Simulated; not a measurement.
Molecular dynamics of Rb₁₅Ni₈O₁₆, charge -1

Input file:

```yaml
accuracy: low
crystal:
  lattice:
    - [8.309768, 0.0, 0.0]
    - [0.0, 8.309768, 0.0]
    - [0.0, 0.0, 13.098492]
  atoms:
    - { symbol: Rb, position: [0.03666942, 0.0056264, 0.36006238] }
    - { symbol: Rb, position: [0.01990825, -0.00628382, 0.68553258] }
    - { symbol: Ni, position: [-0.01246531, 0.01768222, 0.0243999], spin: 0.8 }
    - { symbol: O, position: [-0.0017308, 0.08493087, 0.89600867] }
    - { symbol: O, position: [-0.00936694, -0.01855961, 0.15268642] }
    - { symbol: Rb, position: [0.54242016, -0.02429378, 0.33525895] }
    - { symbol: Rb, position: [0.49414336, -0.00495802, 0.67278731] }
    - { symbol: Ni, position: [0.48474917, 0.03612865, 0.00239434], spin: 0.8 }
    - { symbol: O, position: [0.51096173, 0.00268044, 0.8785324] }
    - { symbol: O, position: [0.499273, 0.04313504, 0.12439172] }
    - { symbol: Rb, position: [0.06984683, 0.5267676, 0.36942383] }
    - { symbol: Rb, position: [0.00468867, 0.4906417, 0.65842029] }
    - { symbol: Ni, position: [-0.02101676, 0.50169775, -0.01235057], spin: 0.8 }
    - { symbol: O, position: [-0.0299766, 0.50127688, 0.8589422] }
    - { symbol: O, position: [-0.01636611, 0.53931825, 0.11363424] }
    - { symbol: Rb, position: [0.26021979, 0.30154547, 0.85547023] }
    - { symbol: Rb, position: [0.27039631, 0.24859892, 0.18589686] }
    - { symbol: Ni, position: [0.29034919, 0.21985611, 0.49610895], spin: 0.8 }
    - { symbol: O, position: [0.33277594, 0.20534726, 0.36991176] }
    - { symbol: O, position: [0.24644148, 0.25503703, 0.62446458] }
    - { symbol: Rb, position: [0.53242086, 0.48106223, 0.34411166] }
    - { symbol: Rb, position: [0.51818686, 0.45243622, 0.63803197] }
    - { symbol: Ni, position: [0.49686114, 0.52798302, -0.00425389], spin: 0.8 }
    - { symbol: O, position: [0.50824358, 0.53868005, 0.86734528] }
    - { symbol: O, position: [0.51668666, 0.48785602, 0.12175149] }
    - { symbol: Rb, position: [0.71196419, 0.26290661, 0.8564521] }
    - { symbol: Rb, position: [0.77339869, 0.30653717, 0.12773157] }
    - { symbol: Ni, position: [0.76636834, 0.22010929, 0.49117961], spin: 0.8 }
    - { symbol: O, position: [0.83677568, 0.26277721, 0.37187414] }
    - { symbol: O, position: [0.73534541, 0.22025108, 0.61386749] }
    - { symbol: Rb, position: [0.24508068, 0.7360994, 0.14593943] }
    - { symbol: Ni, position: [0.31768605, 0.7388784, 0.48434229], spin: 0.8 }
    - { symbol: O, position: [0.29593317, 0.75685488, 0.35606147] }
    - { symbol: O, position: [0.30221983, 0.67251184, 0.60704168] }
    - { symbol: Rb, position: [0.75078375, 0.78490955, 0.8332682] }
    - { symbol: Rb, position: [0.74976313, 0.75942488, 0.10557987] }
    - { symbol: Ni, position: [0.78635707, 0.76384534, 0.49843609], spin: 0.8 }
    - { symbol: O, position: [0.78452035, 0.75807639, 0.36583863] }
    - { symbol: O, position: [0.81178564, 0.76500435, 0.62874784] }
magnetization:
  spin_polarized: true
total_charge: -1
basis:
  ecutwfc: 420.0
kpoints:
  mp_grid: { grid: [1, 1, 1] }
hamiltonian:
  xc: pbe
scf:
  occupations: { method: fermi_dirac, width: 0.05 }
  lower_state_search: "off"
md:
  timestep: 1.5
  n_steps: 310
  ensemble: nvt_langevin
  temperature: 1440.0
  initial_velocities: maxwell_boltzmann
  seed: 775449
  friction: 0.02
```

Command:

```bash
$ dft run input.yaml --threads 4 --pin off --max-ram 10240MiB --backend cpu --events-out ev --progress --plain --runs-dir out
```

It goes on from the last frame of an earlier run, with new velocities.

Output, in part (step lines):

```
md step     0: t =     0.00 fs  T =  1403.1 K  F+E_penalty+E_count = -104800.99999189 eV  E_kin = 7.073107 eV  (32 SCF iters)
md step     1: t =     1.50 fs  T =  1442.0 K  F+E_penalty+E_count = -104800.97676091 eV  E_kin = 7.269413 eV  (13 SCF iters)
md step     2: t =     3.00 fs  T =  1457.8 K  F+E_penalty+E_count = -104800.92623919 eV  E_kin = 7.349060 eV  (13 SCF iters)
md step     3: t =     4.50 fs  T =  1485.8 K  F+E_penalty+E_count = -104800.86039399 eV  E_kin = 7.490222 eV  (13 SCF iters)
md step     4: t =     6.00 fs  T =  1458.9 K  F+E_penalty+E_count = -104800.76652628 eV  E_kin = 7.354573 eV  (14 SCF iters)
md step     5: t =     7.50 fs  T =  1499.1 K  F+E_penalty+E_count = -104800.60972008 eV  E_kin = 7.557106 eV  (13 SCF iters)
md step     6: t =     9.00 fs  T =  1328.9 K  F+E_penalty+E_count = -104800.42424536 eV  E_kin = 6.699077 eV  (13 SCF iters)
md step     7: t =    10.50 fs  T =  1303.4 K  F+E_penalty+E_count = -104800.27031983 eV  E_kin = 6.570793 eV  (13 SCF iters)
[... lines left out ...]
```

The steps, from the saved trajectory:

```tsv
time (fs)	T (K)	potential energy less start (eV)
0	1403	0.000
15	1378	0.981
30	1328	1.469
45	1225	2.436
60	1259	3.315
75	1508	3.126
90	1330	4.205
105	1234	3.986
120	1462	3.166
135	1135	4.129
150	1278	3.624
165	1644	3.191
180	1731	2.834
195	1667	3.382
210	1012	5.057
225	1076	5.196
240	1243	4.651
255	1367	4.633
270	1328	4.490
285	1375	4.176
300	1320	4.547
315	1612	3.755
330	1568	4.042
345	1195	4.880
360	1236	4.611
375	1556	4.421
390	1333	5.049
405	1451	5.666
420	1576	5.604
435	1573	6.247
450	1686	4.619
465	1359	4.900
```

The run went to its last step. A run of 0.47 ps of so small a system gives no equilibrium averages. No Hubbard correction was used and the magnetic state wasn't searched. Limits of this set-up: coarse k mesh, a small cell, in which the defect meets its images, a typed lattice constant that wasn't relaxed here, low accuracy level, charged cell in a uniform background, uncorrected.

Mean squared displacements from the first frame to the last, about the centre of mass: Rb 0.54 Å², Ni 0.36 Å², O 0.68 Å².

Last frame:

```xyz
39
Lattice="8.3098 0.0000 0.0000 0.0000 8.3098 0.0000 0.0000 0.0000 13.0985" Properties=species:S:1:pos:R:3
Rb -0.237 0.096 4.179
Rb 0.551 -0.236 8.967
Ni -0.192 0.096 -0.097
O -0.142 0.555 11.446
O -0.313 -0.340 1.540
Rb 4.237 0.848 4.494
Rb 4.047 0.284 8.296
Ni 4.116 0.105 -0.522
O 3.981 0.390 10.812
O 3.812 0.265 1.160
Rb -0.144 4.524 4.194
Rb 0.481 4.354 8.388
Ni -0.013 4.169 -0.142
O -0.247 4.295 11.176
O 0.392 3.203 1.133
Rb 1.979 2.269 11.658
Rb 1.839 1.595 2.382
Ni 1.782 2.102 6.563
O 1.716 2.334 4.955
O 1.768 2.093 8.154
Rb 4.107 4.490 5.087
Rb 4.695 3.838 7.823
Ni 3.490 4.513 0.699
O 3.150 5.620 12.425
O 3.950 3.770 2.251
Rb 6.136 2.215 10.514
Rb 5.974 2.382 1.240
Ni 6.825 2.136 6.192
O 6.563 2.264 4.314
O 6.518 1.721 7.821
Rb 2.081 6.811 1.742
Ni 2.173 6.498 6.393
O 1.968 6.554 4.824
O 2.776 5.781 7.758
Rb 5.911 6.189 10.995
Rb 5.312 6.012 2.298
Ni 5.727 6.491 6.584
O 5.609 6.547 4.930
O 5.678 6.596 8.297
```

Run time: 42 min on 4 threads of Intel(R) Xeon(R) 6975P-C (Granite Rapids), with other jobs on the host, peak memory 1.7 GiB.
